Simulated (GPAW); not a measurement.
The system is TiRe.

```
Re Ti
1.0
     3.11800    0.00000    0.00000
     0.00000    3.11800    0.00000
     0.00000    0.00000    3.11800
Re Ti
1 1
Direct
  0.00000 0.00000 0.00000
  0.50000 0.50000 0.50000
```

Program: GPAW 26.7.0. Alike in all runs: no spin polarisation; cell as given; k mesh 9 × 9 × 9; cutoff (eV) 600.

**Question.** Order these runs on this cell by their pressure, lowest first.
A. level PBE; potentials or basis GPAW PAW data sets (gpaw-data 1.2.1), pw; smearing gaussian 0.1 eV
B. level PBE+D4; potentials or basis GPAW PAW data sets (gpaw-data 1.2.1), pw; smearing methfessel-paxton 0.1 eV; smearing order 1
C. level PBEsol+U; potentials or basis PAW data sets generated in the run's folder for this functional, pw; U Re d U = 3 eV, Ti d U = 3 eV; smearing methfessel-paxton 0.1 eV; smearing order 1; band path GXMGRX,MR; band points 80

**Answer.** B (-6.0 GPa), C (-4.2 GPa), A (-0.7 GPa).

Cost: 3 timed runs behind this (inputs of 2 atoms) took 22 to 57 s of wall time each, on one thread of Arm Neoverse V1. The hosts were shared, so the times are rough.
